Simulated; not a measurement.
# SnF3: one candidate structure, part 3 of 3

Aim: relax SnF3 from this start, structure listed in a database for this formula (P-1, No. 2), and see where it ends.

DFT PBE, scalar-relativistic, plane waves, PAW. The steps go on from the part before.

### Step 5. Variant: spin_polarized true

Contents of input.yaml:

```yaml
crystal:
  lattice:
    - [4.147041509, 0.3603989925, -0.162948443]
    - [1.1877832813, 8.5869035311, 0.0408778543]
    - [0.1846660656, 0.2189966593, 8.8118579872]
  atoms:
    - { symbol: Sn, position: [0.8991264382, 0.7427016006, 0.7608454825] }
    - { symbol: Sn, position: [0.1008735618, 0.2572983994, 0.2391545175] }
    - { symbol: Sn, position: [-0.1157034612, 0.7485501837, 0.2740388939] }
    - { symbol: Sn, position: [1.1157034612, 0.2514498163, 0.7259611061] }
    - { symbol: F, position: [0.0870587587, 0.3049766642, 0.4580149172] }
    - { symbol: F, position: [0.9129412413, 0.6950233358, 0.5419850828] }
    - { symbol: F, position: [0.8895099009, 0.7802637091, -0.0204768949] }
    - { symbol: F, position: [0.1104900991, 0.2197362909, 1.0204768949] }
    - { symbol: F, position: [0.3994940848, 0.7417640214, 0.7602290021] }
    - { symbol: F, position: [0.6005059152, 0.2582359786, 0.2397709979] }
    - { symbol: F, position: [0.2078509859, 0.0306084942, 0.2909346655] }
    - { symbol: F, position: [0.7921490141, 0.9693915058, 0.7090653345] }
    - { symbol: F, position: [0.5853362198, 0.3372257237, 0.6897989959] }
    - { symbol: F, position: [0.4146637802, 0.6627742763, 0.3102010041] }
    - { symbol: F, position: [-0.0082807893, 0.4891691857, 0.1919188387] }
    - { symbol: F, position: [1.0082807893, 0.5108308143, 0.8080811613] }
basis:
  ecutwfc: 420
kpoints:
  mp_grid: { grid: [8, 4, 4] }
hamiltonian:
  xc: pbe
scf:
  occupations: { method: gaussian, width: 0.02 }
output:
  forces: true
  eigenvalues: true
  stress: true
relax:
  adjacent_minimum: "off"
  f_tol: 0.01
  max_steps: 80
  cell: { stress_tol: 0.05 }
magnetization:
  spin_polarized: true
```

The run is started by

```console
dft run input.yaml --threads 4 --pin off --max-ram 10240MiB --backend cpu --events-out ev --progress --plain --runs-dir out
```

The program printed:

```text
Warning: RAYON_NUM_THREADS=4 ignored (pool sized by the plan → 4); use --threads N
Engine: dft, x86_64-unknown-linux-gnu
Pseudopotentials: kind: paw
Pseudopotential: Sn, paw, valence charge 14, recommended cutoff 420 eV (normal), Sn.paw
Pseudopotential: F, paw, valence charge 7, recommended cutoff 420 eV (normal), F.paw
Functional definition: PBE
  parameter kappa = 0.804
  parameter beta = 0.06672455060314922
  exchange = pbe_x(kappa = kappa, mu = beta*pi^2/3)
  correlation = pbe_c(beta = beta)
Crystal: 16 atoms, lattice volume = 310.202 Å³
Basis set: ecut = 420 eV, 6053 PW (Γ), exchange–correlation on 60×120×120 points (8 copies of the dense FFT grid, shifted against one another)
Bands: 86, of which v1, the nominal top of the filled ones, is band 70 counted from 1 (69 counted from 0)
Symmetry: 2 space group operations
Space group: P-1 (ITA 2), of the structure as read, at distance tolerance 6.8e-5 Å
k-points: 68 of 128
Non-local potential: Sn, projectors of the file, l = 0: 2, l = 1: 2, l = 2: 2, l = 3: 2
Non-local potential: F, projectors of the file, l = 0: 2, l = 1: 2, l = 2: 1
PAW form: soft (Blöchl's): semilocal exchange-correlation on the pseudo side does not see the compensation charge
PAW one-centre angular grid: Sn, 590 points (default); XC on 64 Gauss nodes
PAW one-centre angular grid: F, 110 points (default); XC on 64 Gauss nodes
Initial density: superposition of atomic densities (chi_scale 0.1, normalization cell, long waves kept (reshape's long-wave potential 0.42 eV rms))
Initial wavefunctions: pseudopotential atomic-orbital guess
Functional: x = pbe(κ = 0.804, μ = 0.2195149727645171), c = pbe(β = 0.06672455060314922)
SCF iter   1: F=—  HF=-33808.627550 eV  |F-HF|=—  |Δ(HF+E_count)|=         —  Δρ=4.12e-2 (↑4.12e-2 ↓4.12e-2)  dr2=1.72e1  dr2_m=0.00e0  M=0.000 μB ∫|m|=0.000 μB  β_m=0.30  ethr=3.10e-3  ⟨swp⟩=6.1  Hψ=23165  notcnv=0  defer=163
preconditioner: auto → Resta (q_TF=auto, 2.389 Å⁻¹)  ε∞=2.7  [insulator: Δε(μ)=2.771 eV  Ē_g=19.175 eV  σ=0.020 eV  W_gap=1.00  n_scr=78 (ndim 8)  ℏωp=24.9 eV  f_vac=0.252  D(μ)=0.00/eV (n_scr^D=0)  ε∞_Penn≈2.7]
spin=Collinear: Resta preconditioning applied to the charge; magnetization (m = ρ↑ − ρ↓) channel mixes plain (no charge-response kernel on spin).
SCF iter   2: F=—  HF=-33804.143096 eV  |F-HF|=—  |Δ(HF+E_count)|=    4.48e0  Δρ=2.19e-2 (↑2.19e-2 ↓2.19e-2)  dr2=5.42e0  dr2_m=0.00e0  M=0.000 μB ∫|m|=0.000 μB  β_m=0.45  ethr=3.10e-3  ⟨swp⟩=3.0  Hψ=12528  notcnv=0  defer=564
SCF iter   3: F=—  HF=-33800.716650 eV  |F-HF|=—  |Δ(HF+E_count)|=    3.43e0  Δρ=1.11e-2 (↑7.31e-3 ↓1.11e-2)  dr2=7.19e-1  dr2_m=7.32e-2  M=1.022 μB ∫|m|=1.062 μB  ethr=3.10e-3  ⟨swp⟩=3.1  Hψ=11972  notcnv=0  defer=592
Mixer restart at iter 3: flushing history
SCF iter   4: F=—  HF=-33802.048726 eV  |F-HF|=—  |Δ(HF+E_count)|=         —  Δρ=9.37e-3 (↑9.37e-3 ↓7.78e-3)  dr2=6.88e-1  dr2_m=6.06e-2  M=0.000 μB ∫|m|=0.128 μB  β_m=0.45  ethr=5.14e-4  ⟨swp⟩=3.3  Hψ=18242  notcnv=0  defer=1058
SCF iter   5: F=—  HF=-33801.883447 eV  |F-HF|=—  |Δ(HF+E_count)|=   1.65e-1  Δρ=4.91e-3 (↑4.64e-3 ↓4.91e-3)  dr2=2.55e-1  dr2_m=2.06e-2  M=0.000 μB ∫|m|=0.088 μB  β_m=0.73  ethr=4.91e-4  ⟨swp⟩=2.1  Hψ=13379  notcnv=0  defer=1215
Mixer restart at iter 5: flushing history
SCF iter   6: F=—  HF=-33801.815868 eV  |F-HF|=—  |Δ(HF+E_count)|=         —  Δρ=3.26e-3 (↑3.26e-3 ↓3.26e-3)  dr2=8.27e-2  dr2_m=0.00e0  M=0.000 μB ∫|m|=0.000 μB  β_m=0.73  ethr=1.82e-4  ⟨swp⟩=5.6  Hψ=17141  notcnv=0  defer=465
SCF iter   7: F=—  HF=-33801.814717 eV  |F-HF|=—  |Δ(HF+E_count)|=   1.15e-3  Δρ=2.84e-3 (↑2.84e-3 ↓2.84e-3)  dr2=6.84e-2  dr2_m=0.00e0  M=0.000 μB ∫|m|=0.000 μB  β_m=0.56  ethr=5.91e-5  ⟨swp⟩=3.0  Hψ=11684  notcnv=0  defer=611
SCF iter   8: F=—  HF=-33801.797322 eV  |F-HF|=—  |Δ(HF+E_count)|=   1.74e-2  Δρ=2.85e-4 (↑2.85e-4 ↓2.85e-4)  dr2=1.89e-3  dr2_m=0.00e0  M=0.000 μB ∫|m|=0.000 μB  β_m=0.78  ethr=4.89e-5  ⟨swp⟩=2.4  Hψ=9836  notcnv=0  defer=611
SCF iter   9: F=—  HF=-33801.797555 eV  |F-HF|=—  |Δ(HF+E_count)|=   2.33e-4  Δρ=2.50e-4 (↑2.50e-4 ↓2.50e-4)  dr2=4.89e-4  dr2_m=0.00e0  M=0.000 μB ∫|m|=0.000 μB  β_m=0.62  ethr=1.35e-6  ⟨swp⟩=2.0  Hψ=9611  notcnv=0  defer=619
SCF iter  10: F=—  HF=-33801.797422 eV  |F-HF|=—  |Δ(HF+E_count)|=   1.32e-4  Δρ=4.34e-5 (↑4.34e-5 ↓4.34e-5)  dr2=2.65e-5  dr2_m=0.00e0  M=0.000 μB ∫|m|=0.000 μB  β_m=0.81  ethr=3.49e-7  ⟨swp⟩=2.0  Hψ=9445  notcnv=0  defer=619
SCF iter  11: F=—  HF=-33801.797253 eV  |F-HF|=—  |Δ(HF+E_count)|=   1.70e-4  Δρ=2.57e-5 (↑2.57e-5 ↓2.57e-5)  dr2=5.69e-6  dr2_m=0.00e0  M=0.000 μB ∫|m|=0.000 μB  β_m=0.75  ethr=1.90e-8  ⟨swp⟩=2.0  Hψ=9905  notcnv=0  defer=619
SCF iter  12: F=—  HF=-33801.797252 eV  |F-HF|=—  |Δ(HF+E_count)|=   6.47e-7  Δρ=1.38e-5 (↑1.38e-5 ↓1.38e-5)  dr2=1.67e-6  dr2_m=0.00e0  M=0.000 μB ∫|m|=0.000 μB  β_m=0.65  ethr=4.06e-9  ⟨swp⟩=2.0  Hψ=9968  notcnv=0  defer=619
SCF iter  13: F=—  HF=-33801.797252 eV  |F-HF|=—  |Δ(HF+E_count)|=   3.60e-7  Δρ=3.88e-6 (↑3.88e-6 ↓3.88e-6)  dr2=1.59e-7  dr2_m=0.00e0  M=0.000 μB ∫|m|=0.000 μB  β_m=0.78  ethr=1.19e-9  ⟨swp⟩=2.0  Hψ=9880  notcnv=0  defer=619
SCF iter  14: F=-33801.797252 eV  HF=-33801.797252 eV  |F-HF|=1.57e-8  |Δ(HF+E_count)|=   2.28e-9  Δρ=1.64e-6 (↑1.64e-6 ↓1.64e-6)  dr2=2.31e-8  dr2_m=0.00e0  M=0.000 μB ∫|m|=0.000 μB  ethr=7.14e-11  ⟨swp⟩=10.9  Hψ=26617  notcnv=0
SCF 1 converged in 14 iterations: F = -33801.797252 eV  dr2 = 2.31e-8
relax step   1: F+E_penalty+E_count = -33801.79725195 eV  Δ(F+E_penalty+E_count) = +0.000e0 eV  max|allowed force component| = 3.579e-3 eV/Å  Δτ_max = 0.0000 Å  P = -0.002 GPa  Ω = 310.202 Å³  (14 SCF iters, dr2 threshold 1.00e-7 eV, accepted)
Initial density: handed on by an earlier stage of this run
Initial wavefunctions: pseudopotential atomic-orbital guess (no wavefunctions were taken with the density)
iter 1 solved again at ethr=7.43e-8 eV; its pass at ethr=3.10e-3 eV (dr2=1.04e-4 eV) is discarded
SCF iter   1: F=—  HF=-33801.797219 eV  |F-HF|=—  |Δ(HF+E_count)|=         —  Δρ=1.65e-6 (↑1.65e-6 ↓1.65e-6)  dr2=2.25e-8  dr2_m=0.00e0  M=0.000 μB ∫|m|=0.000 μB  β_m=0.30  ethr=7.43e-8  ⟨swp⟩=3.8  Hψ=41134  notcnv=0
eigensolver tolerance schedule: the retry pair's looser diagonalisation over-reported the residual by 4633.32 of it (diagonalisation noise at 0.13 of the residual, at the tolerance the schedule requests for it); recorded, not acted on — ethr = c·dr2/N_el stays at c = 1.0e-1
preconditioner: auto → Resta (q_TF=auto, 2.389 Å⁻¹)  ε∞=2.8  [insulator: Δε(μ)=1.892 eV  Ē_g=18.707 eV  σ=0.020 eV  W_gap=1.00  n_scr=78 (ndim 8)  ℏωp=24.9 eV  f_vac=0.305  D(μ)=0.00/eV (n_scr^D=0)  ε∞_Penn≈2.8]
spin=Collinear: Resta preconditioning applied to the charge; magnetization (m = ρ↑ − ρ↓) channel mixes plain (no charge-response kernel on spin).
SCF iter   2: F=—  HF=-33801.797252 eV  |F-HF|=—  |Δ(HF+E_count)|=   3.26e-5  Δρ=5.96e-7 (↑5.96e-7 ↓5.96e-7)  dr2=4.22e-9  dr2_m=0.00e0  M=0.000 μB ∫|m|=0.000 μB  β_m=0.37  ethr=1.60e-11  ⟨swp⟩=3.2  Hψ=13080  notcnv=0
SCF iter   3: F=—  HF=-33801.797252 eV  |F-HF|=—  |Δ(HF+E_count)|=  4.58e-10  Δρ=3.26e-7 (↑3.26e-7 ↓3.26e-7)  dr2=1.20e-9  dr2_m=0.00e0  M=0.000 μB ∫|m|=0.000 μB  β_m=0.53  ethr=3.01e-12  ⟨swp⟩=2.2  Hψ=8450  notcnv=0
SCF iter   4: F=—  HF=-33801.797252 eV  |F-HF|=—  |Δ(HF+E_count)|=  6.98e-10  Δρ=1.39e-7 (↑1.39e-7 ↓1.39e-7)  dr2=2.89e-10  dr2_m=0.00e0  M=0.000 μB ∫|m|=0.000 μB  β_m=0.55  ethr=1.00e-12  ⟨swp⟩=2.0  Hψ=7897  notcnv=0
SCF iter   5: F=-33801.797252 eV  HF=-33801.797252 eV  |F-HF|=0.00e0  |Δ(HF+E_count)|=  1.46e-10  Δρ=3.61e-8 (↑3.61e-8 ↓3.61e-8)  dr2=2.34e-11  dr2_m=0.00e0  M=0.000 μB ∫|m|=0.000 μB  ethr=1.00e-12  ⟨swp⟩=4.7  Hψ=19221  notcnv=0
SCF 2 converged in 5 iterations: F = -33801.797252 eV  dr2 = 2.34e-11
relax step   2: F+E_penalty+E_count = -33801.79725196 eV  Δ(F+E_penalty+E_count) = -1.345e-8 eV  max|allowed force component| = 3.553e-3 eV/Å  Δτ_max = 0.0000 Å  P = -0.002 GPa  Ω = 310.202 Å³  stress off target by 3.31e-2 GPa  SCF on the basis re-selected at this cell (its energy is not comparable with the rows above)  (5 SCF iters)
basis re-selected at this cell: Δ(F+E_penalty+E_count) = -1.345e-8 eV, ΔP = -0.000 GPa vs the last step (what re-selecting the basis moved, of the pressure what is left beyond the Pulay correction that the steps carried, after the strain that the cell walked since its last selection, with what the two solves' SCF thresholds leave and, on support functions, any second-order correction that the steps lacked; it is no measure of the basis error at this ecutwfc). This SCF's stress stands 3.31e-2 GPa from its target on what of the cell is left free (relax.cell.stress_tol is 5.00e-2 GPa) and its largest allowed force component is 3.55e-3 eV/Å (relax.f_tol is 1.00e-2 eV/Å): within both
SCF converged after 5 iterations
Magnetization: 0.0000 μB (70.0000 up, 70.0000 down)
Absolute magnetization: 0.0000 μB (∫|ρ↑−ρ↓|)
Spin contamination: 0.0000 ħ² per cell (⟨S²⟩ above its minimum at these occupations)
Per-site moments (μB) at R_I (Å): [(0.0, 0.8057733691773383), (0.0, 0.8057733691773366), (0.0, 0.9008261517621551), (0.0, 0.9008261517621552), (0.0, 0.8189758662375684), (0.0, 0.8189758662375679), (0.0, 0.8106255766537611), (0.0, 0.8106255766537608), (0.0, 0.8591420294661208), (0.0, 0.8591420294661211), (0.0, 0.8057733691773366), (0.0, 0.8057733691773383), (0.0, 0.9008261517621552), (0.0, 0.9008261517621551), (0.0, 0.8203251512717412), (0.0, 0.8203251512717405)]
Free energy (F): -33801.797252 eV
Harris-Foulkes:  -33801.797252 eV  (|F-HF|=0.00e0)
Internal energy: -33801.797252 eV  (E = F + TS)
E sigma→0 (E₀):  -33801.797252 eV
Fermi energy:    2.952069 eV
--- Per-component energies (eV) ---
  E_band       = -1381.684380
  E_kinetic    = 3214.002731
  E_local      = -14809.771742  (includes V_loc(G=0)·N_el)
  E_nonlocal   = 756.392686
  E_hartree    = 6646.287376
  E_xc         = -2476.365767
  E_vxc        = -1596.929659  (∫ρ·V_xc dr)
  E_paw        = -18967.701295  (= ΣΔE_a)
  E_vpaw       = -2237.977923  (= ΣTr[D̂ρ^β])
  E_aug_tail   = 0.024735  (compensation charges beyond the density's cutoff)
  E_ewald      = -8164.665975
  E_smearing   = -0.000000  (= −TS)
  E_closure    = 0.000000  (closes the sum)
  Σ components = -33801.797252   (vs F -33801.797252, Δ=0.00e0)
--- Forces (eV/Å), atoms counted from 1 ---
  atom   1  Sn    -0.00110210    -0.00355316     0.00125478
  atom   2  Sn     0.00110210     0.00355316    -0.00125478
  atom   3  Sn     0.00136382    -0.00353703    -0.00077037
  atom   4  Sn    -0.00136382     0.00353703     0.00077037
  atom   5  F      0.00053691     0.00023963    -0.00093683
  atom   6  F     -0.00053691    -0.00023963     0.00093683
  atom   7  F      0.00036846     0.00015668    -0.00127292
  atom   8  F     -0.00036846    -0.00015668     0.00127292
  atom   9  F      0.00124467     0.00112569     0.00055357
  atom  10  F     -0.00124467    -0.00112569    -0.00055357
  atom  11  F     -0.00028614    -0.00192214     0.00062775
  atom  12  F      0.00028614     0.00192214    -0.00062775
  atom  13  F      0.00083728     0.00041173     0.00017355
  atom  14  F     -0.00083728    -0.00041173    -0.00017355
  atom  15  F     -0.00208305     0.00261657    -0.00048855
  atom  16  F      0.00208305    -0.00261657     0.00048855
  max |Σ_I F_I| component: 0.00e0 eV/Å
--- Stress (GPa, compression-positive) ---
       -0.005663       0.015203      -0.027307
        0.015203       0.002105      -0.006386
       -0.027307      -0.006386      -0.003120
  P = ⅓ Tr σ = -0.0022 GPa (-0.022 kbar)
--- Band table (eV; the first three rows and the last of 136) ---
  k-point 0 ↑: bands = ["-22.0774", "-22.0771", "-21.5300", "-21.5192", "-21.2405", "-21.2075", "-20.5118", "-20.4914", "-20.4339", "-20.4305", "-19.6800", "-19.6796", "-19.2084", "-19.2083", "-19.2022", "-19.2022", "-19.1055", "-19.1052", "-18.1680", "-18.1624", "-18.0720", "-17.9946", "-17.9787", "-17.9290", "-17.9282", "-17.9195", "-17.9148", "-17.9125", "-17.8358", "-17.6408", "-17.4943", "-17.4429", "-5.5458", "-5.0906", "-5.0876", "-5.0456", "-4.0070", "-3.8209", "-3.8207", "-3.5385", "-3.1819", "-2.3882", "-2.3809", "-2.2827", "-2.2204", "-2.1638", "-2.1024", "-2.0606", "-1.9757", "-1.6320", "-1.5606", "-1.4292", "-1.4096", "-1.3775", "-1.3483", "-1.3245", "-1.2142", "-1.1992", "-1.1662", "-1.1350", "-1.0795", "-1.0324", "-1.0130", "-0.7588", "-0.7435", "-0.6503", "-0.4154", "-0.3989", "0.5776", "1.2369", "4.5098", "4.7886", "6.4757", "6.6694", "6.7680", "7.0790", "9.4795", "9.6963", "9.7094", "10.5019", "10.7740", "11.0568", "11.1021", "11.1737", "11.5492", "11.8961"]
  k-point 1 ↑: bands = ["-22.0773", "-22.0771", "-21.5274", "-21.5171", "-21.2332", "-21.2074", "-20.5216", "-20.5070", "-20.4351", "-20.4306", "-19.6805", "-19.6800", "-19.2084", "-19.2083", "-19.2022", "-19.2022", "-19.1055", "-19.1053", "-18.1400", "-18.1138", "-18.0751", "-17.9902", "-17.9794", "-17.9292", "-17.9283", "-17.9171", "-17.9148", "-17.9072", "-17.8505", "-17.6764", "-17.4988", "-17.4580", "-5.4764", "-5.1085", "-5.0900", "-5.0878", "-4.1872", "-3.9169", "-3.7172", "-3.5493", "-2.9353", "-2.3921", "-2.3839", "-2.3013", "-2.2589", "-2.1814", "-2.1258", "-2.0196", "-1.8396", "-1.6928", "-1.6756", "-1.4366", "-1.4153", "-1.3671", "-1.3151", "-1.2408", "-1.2314", "-1.1739", "-1.1466", "-1.1271", "-1.0835", "-1.0375", "-1.0113", "-0.8073", "-0.7520", "-0.6697", "-0.4105", "-0.3962", "0.6819", "1.1622", "4.2994", "4.5484", "6.4762", "6.6670", "7.0995", "7.4194", "9.4668", "9.6938", "9.7076", "10.3074", "10.4916", "11.0616", "11.1367", "11.2781", "11.5758", "11.8885"]
  k-point 2 ↑: bands = ["-22.0773", "-22.0771", "-21.5247", "-21.5150", "-21.2238", "-21.2091", "-20.5293", "-20.5253", "-20.4358", "-20.4310", "-19.6809", "-19.6804", "-19.2083", "-19.2083", "-19.2022", "-19.2022", "-19.1056", "-19.1053", "-18.1089", "-18.0850", "-18.0361", "-17.9810", "-17.9795", "-17.9559", "-17.9284", "-17.9266", "-17.9147", "-17.9144", "-17.8134", "-17.7464", "-17.4964", "-17.4773", "-5.3083", "-5.2799", "-5.0889", "-5.0885", "-4.2602", "-4.0167", "-3.6797", "-3.5568", "-2.5748", "-2.5337", "-2.3832", "-2.3617", "-2.2706", "-2.1633", "-2.0152", "-2.0082", "-1.9361", "-1.8133", "-1.5916", "-1.4434", "-1.4242", "-1.3579", "-1.2670", "-1.2331", "-1.2247", "-1.1609", "-1.1306", "-1.1037", "-1.0578", "-1.0438", "-1.0095", "-0.8964", "-0.7216", "-0.7167", "-0.4042", "-0.3955", "0.9138", "0.9593", "4.1430", "4.3228", "6.4764", "6.6560", "7.5242", "7.6565", "9.5591", "9.6932", "9.7118", "9.7935", "10.4459", "11.0589", "11.1380", "11.3181", "11.7903", "11.8838"]
  k-point 67 ↓: bands = ["-21.5208", "-21.5093", "-21.4240", "-21.4240", "-21.2881", "-21.2713", "-20.5240", "-20.5235", "-20.4450", "-20.4442", "-19.5052", "-19.5039", "-19.2215", "-19.2214", "-19.2153", "-19.2153", "-19.1059", "-19.1055", "-18.9362", "-18.9293", "-18.0374", "-17.9989", "-17.9813", "-17.9604", "-17.9353", "-17.9337", "-17.9232", "-17.9029", "-17.7745", "-17.7523", "-17.6967", "-17.6952", "-6.8689", "-6.8462", "-5.1031", "-4.9518", "-3.4044", "-3.3344", "-2.7350", "-2.6186", "-2.5067", "-2.4859", "-2.4740", "-2.4672", "-2.3373", "-2.2561", "-2.0582", "-1.9484", "-1.9122", "-1.8551", "-1.6979", "-1.5966", "-1.5320", "-1.4488", "-1.3698", "-1.2480", "-1.1840", "-1.1377", "-1.0662", "-1.0620", "-1.0218", "-0.9829", "-0.7862", "-0.7283", "-0.6511", "-0.6297", "-0.1766", "-0.1472", "1.9117", "1.9384", "5.4485", "5.7342", "7.2625", "7.2667", "7.4317", "7.8573", "8.2597", "8.3509", "8.5567", "8.5836", "10.4671", "10.5439", "10.7539", "10.8289", "11.2391", "11.5683"]
--- Relaxed structure (1 steps of the walk, 1 accepted, 1 SCFs on fresh bases) ---
  F+E_penalty+E_count = -33801.79725196 eV   max|allowed force component| = 3.553e-3 eV/Å   (the final SCF, on the basis selected at the relaxed cell)
  cell:  # Å, volume = 310.2019 Å³
    - [4.147041509, 0.3603989925, -0.162948443]
    - [1.1877832813, 8.5869035311, 0.0408778543]
    - [0.1846660656, 0.2189966593, 8.8118579872]
  atoms:
    - { symbol: Sn, position: [0.8991264382000003, 0.7427016006, 0.7608454825000001] }
    - { symbol: Sn, position: [0.10087356180000003, 0.2572983994, 0.23915451750000005] }
    - { symbol: Sn, position: [-0.1157034612, 0.7485501837, 0.2740388939000001] }
    - { symbol: Sn, position: [1.1157034612000003, 0.2514498163000001, 0.7259611061000001] }
    - { symbol: F, position: [0.08705875870000003, 0.3049766642, 0.4580149172000001] }
    - { symbol: F, position: [0.9129412413000002, 0.6950233358, 0.5419850828000001] }
    - { symbol: F, position: [0.8895099009000004, 0.7802637091000001, -0.020476894900000004] }
    - { symbol: F, position: [0.11049009909999999, 0.21973629090000002, 1.0204768949000003] }
    - { symbol: F, position: [0.39949408480000015, 0.7417640214, 0.7602290021000001] }
    - { symbol: F, position: [0.6005059152000001, 0.2582359786, 0.23977099790000006] }
    - { symbol: F, position: [0.20785098590000006, 0.0306084942, 0.2909346655] }
    - { symbol: F, position: [0.7921490140999999, 0.9693915058000003, 0.7090653345000002] }
    - { symbol: F, position: [0.5853362198, 0.33722572370000004, 0.6897989959000002] }
    - { symbol: F, position: [0.4146637802, 0.6627742763, 0.31020100410000007] }
    - { symbol: F, position: [-0.008280789299999994, 0.4891691857, 0.19191883870000004] }
    - { symbol: F, position: [1.0082807893000003, 0.5108308143000001, 0.8080811613] }
```

Wall time 49 s (4 threads of Intel Xeon 6975P-C (Granite Rapids), shared host); peak memory 2.5 GiB.

```tsv
run	ending	energy change	pressure (GPa)	gap (eV)	force (eV/Å)	cycles	time
step 4	converged	0	0.0	1.89	0.00	-	35 s
variant	converged	0.0 meV/atom	0.0	1.89	0.00	-	49 s
```


### Step 6. Results

This closing draws on all 3 parts. Changes of volume or cell count from the first structure of part 1.

Formation energies count from the elements, computed with the same settings in runs not shown here.

| quantity | value |
| --- | --- |
| cell | a = 4.166 Å, b = 8.669 Å, c = 8.817 Å, α = 91.84°, β = 90.92°, γ = 102.82° |
| space group | P-1 (No. 2) |
| volume | 19.39 Å³/atom |
| gap on the mesh | 1.89 eV |
| formation energy from the elements | -2.364 eV/atom |

The space group stayed P-1, and from the first guess the volume went from 18.19 to 19.39 Å³/atom. With -2.36 eV/atom it lies under the elements, which doesn't yet make it stable against other compounds of them.

These are semilocal Kohn-Sham gaps, which aren't the measured quantity. Such gaps usually fall short of the measured ones.
